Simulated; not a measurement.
# TaF3: single points about a listed cell, part 2 of 2

A set of self-consistent runs on TaF3 under further strains and shifts, swapped elements, distortions that keep the symmetry, to map its energy surface near the listed cell.

DFT PBEsol, scalar-relativistic, plane waves, PAW. The steps go on from the part before.

## 5. One element swapped, cell strained: Ta → V

input.yaml reads:

```yaml
crystal:
  lattice:
    - [3.658558814, 0.0, 0.0]
    - [0.0, 3.658558814, 0.0]
    - [0.0, 0.0, 3.658558814]
  atoms:
    - { symbol: V, position: [0.0, 0.0, 0.0], spin: 1.55 }
    - { symbol: F, position: [0.5, 0.0, 0.0] }
    - { symbol: F, position: [0.0, 0.5, 0.0] }
    - { symbol: F, position: [0.0, 0.0, 0.5] }
basis:
  ecutwfc: 420
kpoints:
  mp_grid: { grid: [12, 12, 12] }
hamiltonian:
  xc: pbesol
scf:
  occupations: { method: gaussian, width: 0.1 }
output:
  forces: true
  stress: true
  eigenvalues: true
  populations: true
magnetization:
  spin_polarized: true
```

The program printed:

```text
Warning: RAYON_NUM_THREADS=1 ignored (pool sized by the plan → 1); use --threads N
Engine: dft, aarch64-unknown-linux-gnu
Pseudopotentials: kind: paw
Pseudopotential: V, paw, valence charge 13, recommended cutoff 420 eV (normal), V.paw
Pseudopotential: F, paw, valence charge 7, recommended cutoff 420 eV (normal), F.paw
Functional definition: PBEsol
  exchange = pbesol_x
  correlation = pbesol_c
Crystal: 4 atoms, lattice volume = 48.970 Å³
Basis set: ecut = 420 eV, 949 PW (Γ), exchange–correlation on 50×50×50 points (8 copies of the dense FFT grid, shifted against one another)
Bands: 22, of which v1, the nominal top of the filled ones, is band 17 counted from 1 (16 counted from 0)
Symmetry: 48 space group operations
Space group: Pm-3m (ITA 221), of the structure as read, at distance tolerance 3.7e-5 Å
Magnetic group: BNS 221.92 (UNI 1594), of the structure as read, at distance tolerance 3.7e-5 Å
k-points: 84 of 1728
Non-local potential: V, projectors of the file, l = 0: 3, l = 1: 2, l = 2: 3, l = 3: 1
Non-local potential: F, projectors of the file, l = 0: 2, l = 1: 2, l = 2: 1
PAW form: soft (Blöchl's): semilocal exchange-correlation on the pseudo side does not see the compensation charge
PAW frozen core: V, regenerated for the run's functional, and the local potential with it (the file was generated under x = pbe(κ = 0.804, μ = 0.2195149727645171), c = pbe(β = 0.06672455060314922))
PAW frozen core: F, regenerated for the run's functional, and the local potential with it (the file was generated under x = pbe(κ = 0.804, μ = 0.2195149727645171), c = pbe(β = 0.06672455060314922))
PAW one-centre angular grid: V, 590 points (default); XC on 64 Gauss nodes
PAW one-centre angular grid: F, 110 points (default); XC on 64 Gauss nodes
Initial density: superposition of atomic densities (chi_scale 0.1, normalization cell, long waves kept (reshape's long-wave potential 0.01 eV rms))
Starting moments: Σ|m| = 1.55 μB on 1 of 4 sites
Initial wavefunctions: pseudopotential atomic-orbital guess
Functional: x = pbesol(κ = 0.804, μ = 0.12345679012345678), c = pbesol(β = 0.046)
SCF iter   1: F=—  HF=-5289.903975 eV  |F-HF|=—  |Δ(HF+E_count)|=         —  Δρ=9.35e-2 (↑9.35e-2 ↓4.08e-2)  dr2=7.86e0  dr2_m=5.52e-1  M=2.000 μB ∫|m|=2.049 μB  β_m=0.30  ethr=3.10e-3  ⟨swp⟩=5.5  Hψ=15181  notcnv=0
Mixer restart at iter 1: flushing history
preconditioner: auto → none  [metal: Δε(μ)=0.009 eV  Ē_g=12.725 eV  σ=0.100 eV  W_gap=0.05  n_scr=18 (ndim 8)  ℏωp=27.1 eV  f_vac=0.156  D(μ)=3.16/eV (n_scr^D=26)  sad-step TF]
SCF iter   2: F=—  HF=-5289.769561 eV  |F-HF|=—  |Δ(HF+E_count)|=   1.34e-1  Δρ=5.50e-2 (↑5.50e-2 ↓2.02e-2)  dr2=3.12e0  dr2_m=2.29e-1  M=2.000 μB ∫|m|=2.042 μB  β_m=0.49  ethr=3.10e-3  ⟨swp⟩=2.6  Hψ=8771  notcnv=0  defer=79
SCF iter   3: F=—  HF=-5289.218000 eV  |F-HF|=—  |Δ(HF+E_count)|=   5.52e-1  Δρ=9.73e-3 (↑9.73e-3 ↓7.70e-3)  dr2=1.26e-1  dr2_m=6.01e-3  M=2.000 μB ∫|m|=2.032 μB  β_m=0.58  ethr=3.10e-3  ⟨swp⟩=3.0  Hψ=8392  notcnv=0  defer=83
SCF iter   4: F=—  HF=-5289.169062 eV  |F-HF|=—  |Δ(HF+E_count)|=   4.89e-2  Δρ=5.25e-3 (↑5.25e-3 ↓4.41e-3)  dr2=2.90e-2  dr2_m=5.09e-4  M=2.000 μB ∫|m|=2.032 μB  β_m=0.58  ethr=3.69e-4  ⟨swp⟩=2.0  Hψ=7469  notcnv=0  defer=111
SCF iter   5: F=—  HF=-5289.173675 eV  |F-HF|=—  |Δ(HF+E_count)|=   4.61e-3  Δρ=1.18e-3 (↑1.01e-3 ↓1.18e-3)  dr2=1.68e-3  dr2_m=1.13e-4  M=2.000 μB ∫|m|=2.033 μB  β_m=0.79  ethr=8.52e-5  ⟨swp⟩=2.0  Hψ=6417  notcnv=0  defer=111
SCF iter   6: F=—  HF=-5289.173865 eV  |F-HF|=—  |Δ(HF+E_count)|=   1.90e-4  Δρ=9.41e-4 (↑9.41e-4 ↓6.04e-4)  dr2=1.07e-3  dr2_m=1.81e-5  M=2.000 μB ∫|m|=2.034 μB  β_m=0.68  ethr=4.94e-6  ⟨swp⟩=2.0  Hψ=7094  notcnv=0  defer=111
SCF iter   7: F=—  HF=-5289.173751 eV  |F-HF|=—  |Δ(HF+E_count)|=   1.14e-4  Δρ=2.17e-4 (↑2.17e-4 ↓1.87e-4)  dr2=8.08e-5  dr2_m=1.72e-7  M=2.000 μB ∫|m|=2.034 μB  β_m=0.84  ethr=3.14e-6  ⟨swp⟩=2.3  Hψ=5610  notcnv=0  defer=111
SCF iter   8: F=—  HF=-5289.173201 eV  |F-HF|=—  |Δ(HF+E_count)|=   5.50e-4  Δρ=4.67e-5 (↑4.67e-5 ↓3.84e-5)  dr2=2.90e-6  dr2_m=2.71e-8  M=2.000 μB ∫|m|=2.034 μB  β_m=0.81  ethr=2.38e-7  ⟨swp⟩=2.0  Hψ=5932  notcnv=0  defer=111
SCF iter   9: F=—  HF=-5289.173202 eV  |F-HF|=—  |Δ(HF+E_count)|=   4.90e-7  Δρ=9.02e-6 (↑9.02e-6 ↓5.67e-6)  dr2=7.25e-8  dr2_m=3.07e-9  M=2.000 μB ∫|m|=2.034 μB  β_m=0.91  ethr=8.54e-9  ⟨swp⟩=2.6  Hψ=6312  notcnv=0  defer=111
SCF iter  10: F=-5289.173202 eV  HF=-5289.173202 eV  |F-HF|=4.02e-10  |Δ(HF+E_count)|=   3.09e-8  Δρ=9.83e-7 (↑9.83e-7 ↓6.44e-7)  dr2=6.46e-10  dr2_m=7.58e-11  M=2.000 μB ∫|m|=2.034 μB  ethr=2.13e-10  ⟨swp⟩=4.6  Hψ=15174  notcnv=0
SCF 1 converged in 10 iterations: F = -5289.173202 eV  dr2 = 6.46e-10
SCF converged after 10 iterations
Magnetization: 2.0000 μB (18.0000 up, 16.0000 down)
Absolute magnetization: 2.0373 μB (∫|ρ↑−ρ↓|, with the PAW one-centre terms)
Spin contamination: 0.0061 ħ² per cell (⟨S²⟩ above its minimum at these occupations)
Per-site moments (μB) at R_I (Å): [(1.409275466164342, 0.7545777553875), (0.0245070574188678, 0.7545777553875), (0.024507057418867623, 0.7545777553875), (0.024507057418867297, 0.7545777553875)]
Free energy (F): -5289.173202 eV
Harris-Foulkes:  -5289.173202 eV  (|F-HF|=4.02e-10)
Internal energy: -5289.159633 eV  (E = F + TS)
E sigma→0 (E₀):  -5289.166417 eV
Entropy (-TS):   -0.013569 eV (-3.392 meV/atom)
Fermi energy:    7.319970 eV
--- Per-component energies (eV) ---
  E_band       = -406.004662
  E_kinetic    = 959.693623
  E_local      = -3700.185123  (includes V_loc(G=0)·N_el)
  E_nonlocal   = 180.421713
  E_hartree    = 1509.557173
  E_xc         = -364.560068
  E_vxc        = -468.085017  (∫ρ·V_xc dr)
  E_paw        = -1669.832554  (= ΣΔE_a)
  E_vpaw       = -396.970530  (= ΣTr[D̂ρ^β])
  E_aug_tail   = 0.006427  (compensation charges beyond the density's cutoff)
  E_ewald      = -2204.537830
  E_core_change = 0.277007  (= ΣΔE_core)
  E_smearing   = -0.013569  (= −TS)
  E_closure    = -0.000000  (closes the sum)
  Σ components = -5289.173202   (vs F -5289.173202, Δ=0.00e0)
--- Forces (eV/Å), atoms counted from 1 ---
  atom   1  V     -0.00000000    -0.00000000    -0.00000000
  atom   2  F     -0.00000000    -0.00000000     0.00000000
  atom   3  F      0.00000000     0.00000000    -0.00000000
  atom   4  F      0.00000000     0.00000000     0.00000000
  max |Σ_I F_I| component: 1.73e-29 eV/Å
--- Stress (GPa, compression-positive) ---
       22.610636       0.000000       0.000000
        0.000000      22.610636       0.000000
        0.000000       0.000000      22.610636
  P = ⅓ Tr σ = 22.6106 GPa (226.106 kbar)
--- Band table (eV; the first three rows and the last of 168) ---
  k-point 0 ↑: bands = ["-58.7199", "-32.7876", "-32.7876", "-32.7876", "-19.0768", "-18.3833", "-18.3833", "-0.8774", "-0.8774", "-0.8774", "1.0286", "1.0286", "1.0286", "1.1934", "1.1934", "1.1934", "5.8134", "5.8134", "5.8134", "8.3239", "8.3239", "10.5862"]
  k-point 1 ↑: bands = ["-58.7198", "-32.7962", "-32.7874", "-32.7874", "-19.0527", "-18.3825", "-18.3620", "-0.9690", "-0.8649", "-0.8649", "0.9757", "0.9757", "1.0145", "1.0503", "1.1696", "1.1696", "5.8156", "5.9173", "5.9173", "8.3246", "8.5110", "10.7071"]
  k-point 2 ↑: bands = ["-58.7193", "-32.8197", "-32.7868", "-32.7868", "-18.9930", "-18.3801", "-18.2961", "-1.2408", "-0.8269", "-0.8269", "0.7258", "0.7956", "0.7956", "0.9763", "1.1482", "1.1482", "5.8215", "6.1905", "6.1905", "8.3263", "8.9688", "11.0632"]
  k-point 83 ↓: bands = ["-56.8266", "-31.1073", "-31.1073", "-31.1073", "-17.7497", "-17.7497", "-17.7497", "-2.4645", "-2.2012", "-2.2012", "-1.3789", "-1.3789", "-1.3789", "1.9723", "1.9723", "1.9723", "10.0078", "10.0078", "10.0078", "12.9498", "12.9498", "14.4731"]
--- Löwdin populations: 4 sites ---
  site symbol       q [e]    m [muB]
     0      V     11.6293     1.9129
     1      F      7.4298     0.0229
     2      F      7.4298     0.0229
     3      F      7.4298     0.0229
  spilling = 0.002388 (of n_electrons = 34.000000)
```

It took 16 s on 1 thread of an Arm CPU, shared host; peak memory 0.47 GiB.

Site by site:

| atom | moment in the atom's sphere (μB) | Löwdin electrons |
| --- | --- | --- |
| V1 | 1.41 | 11.63 |
| F2 | 0.02 | 7.43 |
| F3 | 0.02 | 7.43 |
| F4 | 0.02 | 7.43 |

## 6. Substitution of an element, cell strained: Ta → V, first probe

Against the listed cell: V takes all sites of Ta, and lengths are scaled by 0.970 as a first guess of the size; strain xx, yy, zz, yz, xz, xy = -1.4, -1.4, -1.4, +0.0, +0.0, +0.0 %.

input.yaml reads:

```yaml
crystal:
  lattice:
    - [3.7333028315, 0.0, 0.0]
    - [0.0, 3.7333028315, 0.0]
    - [0.0, 0.0, 3.7333028315]
  atoms:
    - { symbol: V, position: [0.0, 0.0, 0.0], spin: 2.0 }
    - { symbol: F, position: [0.5, 0.0, 0.0] }
    - { symbol: F, position: [0.0, 0.5, 0.0] }
    - { symbol: F, position: [0.0, 0.0, 0.5] }
basis:
  ecutwfc: 420
kpoints:
  mp_grid: { grid: [6, 6, 6] }
hamiltonian:
  xc: pbesol
scf:
  occupations: { method: gaussian, width: 0.1 }
  lower_state_search: "off"
output:
  forces: true
  stress: true
  eigenvalues: true
  populations: true
magnetization:
  spin_polarized: true
```

The program printed, cut to the lines that bear on the results:

```text
[...]
SCF converged after 12 iterations
an eigenvalue changed by more than its tolerance at an iteration that met the thresholds in force, so the SCF went on 1 time: the last check found none over its tolerance
Magnetization: 2.0000 μB (18.0000 up, 16.0000 down)
Absolute magnetization: 2.0442 μB (∫|ρ↑−ρ↓|, with the PAW one-centre terms)
Spin contamination: 0.0071 ħ² per cell (⟨S²⟩ above its minimum at these occupations)
Per-site moments (μB) at R_I (Å): [(1.4449502438897819, 0.769993708996875), (0.019567396943638404, 0.769993708996875), (0.019567396943638765, 0.769993708996875), (0.019567396943638637, 0.769993708996875)]
Free energy (F): -5289.495547 eV
[...]
E sigma→0 (E₀):  -5289.490653 eV
Entropy (-TS):   -0.009790 eV (-2.447 meV/atom)
Fermi energy:    6.301683 eV
[...]
--- Forces (eV/Å), atoms counted from 1 ---
  atom   1  V      0.00000000    -0.00000000     0.00000000
  atom   2  F      0.00000000    -0.00000000     0.00000000
  atom   3  F      0.00000000     0.00000000    -0.00000000
  atom   4  F      0.00000000     0.00000000     0.00000000
[...]
--- Stress (GPa, compression-positive) ---
       11.113260      -0.000000      -0.000000
        0.000000      11.113260       0.000000
       -0.000000       0.000000      11.113260
  P = ⅓ Tr σ = 11.1133 GPa (111.133 kbar)
--- Band table (eV; the first three rows and the last of 40) ---
  k-point 0 ↑: bands = ["-59.6959", "-33.7167", "-33.7167", "-33.7167", "-19.5022", "-18.8579", "-18.8579", "-1.4319", "-1.4319", "-1.4319", "0.4816", "0.4816", "0.4816", "0.5907", "0.5907", "0.5907", "4.9344", "4.9344", "4.9344", "7.1735", "7.1735", "9.7858"]
[...]
--- Löwdin populations: 4 sites ---
  site symbol       q [e]    m [muB]
     0      V     11.5862     1.9295
     1      F      7.4440     0.0176
     2      F      7.4440     0.0176
     3      F      7.4440     0.0176
  spilling = 0.002410 (of n_electrons = 34.000000)
```

Wall time 5.1 s (1 thread of an Arm CPU, shared host); peak memory 0.37 GiB.

Site by site:

| atom | moment in the atom's sphere (μB) | Löwdin electrons |
| --- | --- | --- |
| V1 | 1.44 | 11.59 |
| F2 | 0.02 | 7.44 |
| F3 | 0.02 | 7.44 |
| F4 | 0.02 | 7.44 |

## 7. One element swapped, cell strained: Ta → V

Changes to input.yaml since step 6:

```diff
@@ -6,3 +6,3 @@
   atoms:
-    - { symbol: V, position: [0.0, 0.0, 0.0], spin: 2.0 }
+    - { symbol: V, position: [0.0, 0.0, 0.0], spin: 1.59 }
     - { symbol: F, position: [0.5, 0.0, 0.0] }
@@ -13,3 +13,3 @@
 kpoints:
-  mp_grid: { grid: [6, 6, 6] }
+  mp_grid: { grid: [12, 12, 12] }
 hamiltonian:
@@ -18,3 +18,2 @@
   occupations: { method: gaussian, width: 0.1 }
-  lower_state_search: "off"
 output:
```

The program printed:

```text
Warning: RAYON_NUM_THREADS=1 ignored (pool sized by the plan → 1); use --threads N
[... 7 set-up lines as earlier in the session ...]
Crystal: 4 atoms, lattice volume = 52.033 Å³
Basis set: ecut = 420 eV, 1021 PW (Γ), exchange–correlation on 50×50×50 points (8 copies of the dense FFT grid, shifted against one another)
Bands: 22, of which v1, the nominal top of the filled ones, is band 17 counted from 1 (16 counted from 0)
[... 2 set-up lines as earlier in the session ...]
Magnetic group: BNS 221.92 (UNI 1594), of the structure as read, at distance tolerance 3.7e-5 Å
k-points: 84 of 1728
[... 8 set-up lines as earlier in the session ...]
Starting moments: Σ|m| = 1.59 μB on 1 of 4 sites
[... 2 set-up lines as earlier in the session ...]
SCF iter   1: F=—  HF=-5290.544213 eV  |F-HF|=—  |Δ(HF+E_count)|=         —  Δρ=9.36e-2 (↑9.36e-2 ↓4.47e-2)  dr2=8.82e0  dr2_m=5.25e-1  M=2.000 μB ∫|m|=2.060 μB  β_m=0.30  ethr=3.10e-3  ⟨swp⟩=5.4  Hψ=15092  notcnv=0
Mixer restart at iter 1: flushing history
preconditioner: auto → none  [metal: Δε(μ)=0.008 eV  Ē_g=12.083 eV  σ=0.100 eV  W_gap=0.05  n_scr=18 (ndim 8)  ℏωp=26.2 eV  f_vac=0.169  D(μ)=3.46/eV (n_scr^D=32)  sad-step TF]
SCF iter   2: F=—  HF=-5290.173898 eV  |F-HF|=—  |Δ(HF+E_count)|=   3.70e-1  Δρ=5.23e-2 (↑5.23e-2 ↓1.99e-2)  dr2=3.05e0  dr2_m=2.13e-1  M=2.000 μB ∫|m|=2.050 μB  β_m=0.46  ethr=3.10e-3  ⟨swp⟩=2.6  Hψ=8781  notcnv=0  defer=81
SCF iter   3: F=—  HF=-5289.536936 eV  |F-HF|=—  |Δ(HF+E_count)|=   6.37e-1  Δρ=1.01e-2 (↑1.01e-2 ↓7.21e-3)  dr2=1.32e-1  dr2_m=9.08e-3  M=2.000 μB ∫|m|=2.039 μB  β_m=0.57  ethr=3.10e-3  ⟨swp⟩=2.9  Hψ=8300  notcnv=0  defer=83
SCF iter   4: F=—  HF=-5289.483570 eV  |F-HF|=—  |Δ(HF+E_count)|=   5.34e-2  Δρ=4.82e-3 (↑4.82e-3 ↓4.20e-3)  dr2=2.73e-2  dr2_m=5.73e-4  M=2.000 μB ∫|m|=2.039 μB  β_m=0.58  ethr=3.90e-4  ⟨swp⟩=2.1  Hψ=7577  notcnv=0  defer=88
SCF iter   5: F=—  HF=-5289.490682 eV  |F-HF|=—  |Δ(HF+E_count)|=   7.11e-3  Δρ=1.28e-3 (↑1.04e-3 ↓1.28e-3)  dr2=2.19e-3  dr2_m=1.35e-4  M=2.000 μB ∫|m|=2.040 μB  β_m=0.79  ethr=8.02e-5  ⟨swp⟩=2.0  Hψ=6273  notcnv=0  defer=88
SCF iter   6: F=—  HF=-5289.491108 eV  |F-HF|=—  |Δ(HF+E_count)|=   4.27e-4  Δρ=1.03e-3 (↑1.03e-3 ↓6.40e-4)  dr2=1.35e-3  dr2_m=2.49e-5  M=2.000 μB ∫|m|=2.041 μB  β_m=0.68  ethr=6.45e-6  ⟨swp⟩=2.0  Hψ=7085  notcnv=0  defer=88
SCF iter   7: F=—  HF=-5289.490951 eV  |F-HF|=—  |Δ(HF+E_count)|=   1.58e-4  Δρ=2.79e-4 (↑2.79e-4 ↓2.18e-4)  dr2=1.30e-4  dr2_m=6.07e-7  M=2.000 μB ∫|m|=2.041 μB  β_m=0.84  ethr=3.96e-6  ⟨swp⟩=2.1  Hψ=5439  notcnv=0  defer=88
SCF iter   8: F=—  HF=-5289.490935 eV  |F-HF|=—  |Δ(HF+E_count)|=   1.57e-5  Δρ=4.35e-5 (↑4.35e-5 ↓3.08e-5)  dr2=2.60e-6  dr2_m=2.82e-8  M=2.000 μB ∫|m|=2.040 μB  β_m=0.91  ethr=3.82e-7  ⟨swp⟩=2.3  Hψ=5771  notcnv=0  defer=88
SCF iter   9: F=—  HF=-5289.490422 eV  |F-HF|=—  |Δ(HF+E_count)|=   5.13e-4  Δρ=2.16e-5 (↑2.09e-5 ↓2.16e-5)  dr2=3.73e-7  dr2_m=1.33e-8  M=2.000 μB ∫|m|=2.040 μB  β_m=0.95  ethr=7.64e-9  ⟨swp⟩=2.0  Hψ=6581  notcnv=0  defer=88
SCF iter  10: F=—  HF=-5289.490423 eV  |F-HF|=—  |Δ(HF+E_count)|=   8.05e-8  Δρ=1.84e-5 (↑1.78e-5 ↓1.84e-5)  dr2=2.42e-7  dr2_m=1.04e-8  M=2.000 μB ∫|m|=2.040 μB  β_m=0.98  ethr=1.10e-9  ⟨swp⟩=1.0  Hψ=3696  notcnv=0  defer=88
SCF iter  11: F=—  HF=-5289.490423 eV  |F-HF|=—  |Δ(HF+E_count)|=   1.63e-7  Δρ=6.62e-6 (↑6.62e-6 ↓6.61e-6)  dr2=2.96e-8  dr2_m=1.53e-9  M=2.000 μB ∫|m|=2.040 μB  β_m=0.99  ethr=7.13e-10  ⟨swp⟩=2.0  Hψ=4400  notcnv=0  defer=88
SCF iter  12: F=-5289.490423 eV  HF=-5289.490423 eV  |F-HF|=4.55e-12  |Δ(HF+E_count)|=   2.69e-8  Δρ=1.56e-7 (↑1.56e-7 ↓8.25e-8)  dr2=1.22e-11  dr2_m=1.23e-12  M=2.000 μB ∫|m|=2.040 μB  ethr=8.69e-11  ⟨swp⟩=4.3  Hψ=12746  notcnv=0
SCF 1 converged in 12 iterations: F = -5289.490423 eV  dr2 = 1.22e-11
SCF converged after 12 iterations
Magnetization: 2.0000 μB (18.0000 up, 16.0000 down)
Absolute magnetization: 2.0441 μB (∫|ρ↑−ρ↓|, with the PAW one-centre terms)
Spin contamination: 0.0071 ħ² per cell (⟨S²⟩ above its minimum at these occupations)
Per-site moments (μB) at R_I (Å): [(1.4450523815411758, 0.769993708996875), (0.01977504428793317, 0.769993708996875), (0.019775044287933544, 0.769993708996875), (0.01977504428793339, 0.769993708996875)]
Free energy (F): -5289.490423 eV
Harris-Foulkes:  -5289.490423 eV  (|F-HF|=4.55e-12)
Internal energy: -5289.476008 eV  (E = F + TS)
E sigma→0 (E₀):  -5289.483216 eV
Entropy (-TS):   -0.014414 eV (-3.604 meV/atom)
Fermi energy:    6.288472 eV
--- Per-component energies (eV) ---
  E_band       = -427.696072
  E_kinetic    = 955.228845
  E_local      = -3763.368794  (includes V_loc(G=0)·N_el)
  E_nonlocal   = 179.503436
  E_hartree    = 1531.583650
  E_xc         = -363.558632
  E_vxc        = -466.712330  (∫ρ·V_xc dr)
  E_paw        = -1668.746887  (= ΣΔE_a)
  E_vpaw       = -395.521083  (= ΣTr[D̂ρ^β])
  E_aug_tail   = 0.006403  (compensation charges beyond the density's cutoff)
  E_ewald      = -2160.401037
  E_core_change = 0.277007  (= ΣΔE_core)
  E_smearing   = -0.014414  (= −TS)
  E_closure    = 0.000000  (closes the sum)
  Σ components = -5289.490423   (vs F -5289.490423, Δ=0.00e0)
--- Forces (eV/Å), atoms counted from 1 ---
  atom   1  V     -0.00000000     0.00000000     0.00000000
  atom   2  F      0.00000000    -0.00000000     0.00000000
  atom   3  F      0.00000000     0.00000000     0.00000000
  atom   4  F      0.00000000    -0.00000000     0.00000000
  max |Σ_I F_I| component: 2.96e-29 eV/Å
--- Stress (GPa, compression-positive) ---
       11.164819       0.000000       0.000000
       -0.000000      11.164819       0.000000
        0.000000      -0.000000      11.164819
  P = ⅓ Tr σ = 11.1648 GPa (111.648 kbar)
--- Band table (eV; the first three rows and the last of 168) ---
  k-point 0 ↑: bands = ["-59.6949", "-33.7158", "-33.7158", "-33.7158", "-19.5018", "-18.8575", "-18.8575", "-1.4314", "-1.4314", "-1.4314", "0.4820", "0.4820", "0.4820", "0.5911", "0.5911", "0.5911", "4.9353", "4.9353", "4.9353", "7.1744", "7.1744", "9.7859"]
  k-point 1 ↑: bands = ["-59.6948", "-33.7220", "-33.7156", "-33.7156", "-19.4809", "-18.8567", "-18.8414", "-1.5188", "-1.4190", "-1.4190", "0.4313", "0.4313", "0.4659", "0.4698", "0.5712", "0.5712", "4.9371", "5.0285", "5.0285", "7.1750", "7.3472", "9.9023"]
  k-point 2 ↑: bands = ["-59.6945", "-33.7392", "-33.7152", "-33.7152", "-19.4283", "-18.8548", "-18.7923", "-1.7766", "-1.3818", "-1.3818", "0.1809", "0.2587", "0.2587", "0.4376", "0.5586", "0.5586", "4.9421", "5.2736", "5.2736", "7.1768", "7.7704", "10.2451"]
  k-point 83 ↓: bands = ["-57.7856", "-31.9723", "-31.9723", "-31.9723", "-18.3759", "-18.3759", "-18.3759", "-2.9817", "-2.6006", "-2.6006", "-1.7180", "-1.7180", "-1.7180", "1.3362", "1.3362", "1.3362", "8.9212", "8.9212", "8.9212", "11.5572", "11.5572", "13.8464"]
--- Löwdin populations: 4 sites ---
  site symbol       q [e]    m [muB]
     0      V     11.5853     1.9285
     1      F      7.4442     0.0179
     2      F      7.4442     0.0179
     3      F      7.4442     0.0179
  spilling = 0.002415 (of n_electrons = 34.000000)
```

It took 17 s on 1 thread of an Arm CPU, shared host; peak memory 0.47 GiB.

By site:

| atom | moment in the atom's sphere (μB) | Löwdin electrons |
| --- | --- | --- |
| V1 | 1.45 | 11.59 |
| F2 | 0.02 | 7.44 |
| F3 | 0.02 | 7.44 |
| F4 | 0.02 | 7.44 |

## 8. All points side by side

What follows sums up all 2 parts.

```
step                                        case  energy (meV/atom)  pressure (GPa)  largest force (eV/Å)  gap on the mesh (eV)
   2        a distortion that keeps the symmetry               +0.0            16.1                  0.00                  0.00
   3              a distortion of lower symmetry             +66.6*            23.3                  0.00                  0.00
   5  one element swapped, cell strained: Ta → V                n/a            22.6                  0.00                  0.00
   7  one element swapped, cell strained: Ta → V                n/a            11.2                  0.00                  0.00
```

Energies are counted from step 2, with the smearing taken to zero; a star marks another k mesh, which can shift energies by itself, so starred rows don't rank against the others. Other atoms or functionals have another zero of energy (n/a). A gap of 0.00 means none on the mesh at this level.

In words: The distorted cells of the listed formula and level show no gap on the mesh. Spin-orbit coupling is left out for Ta.
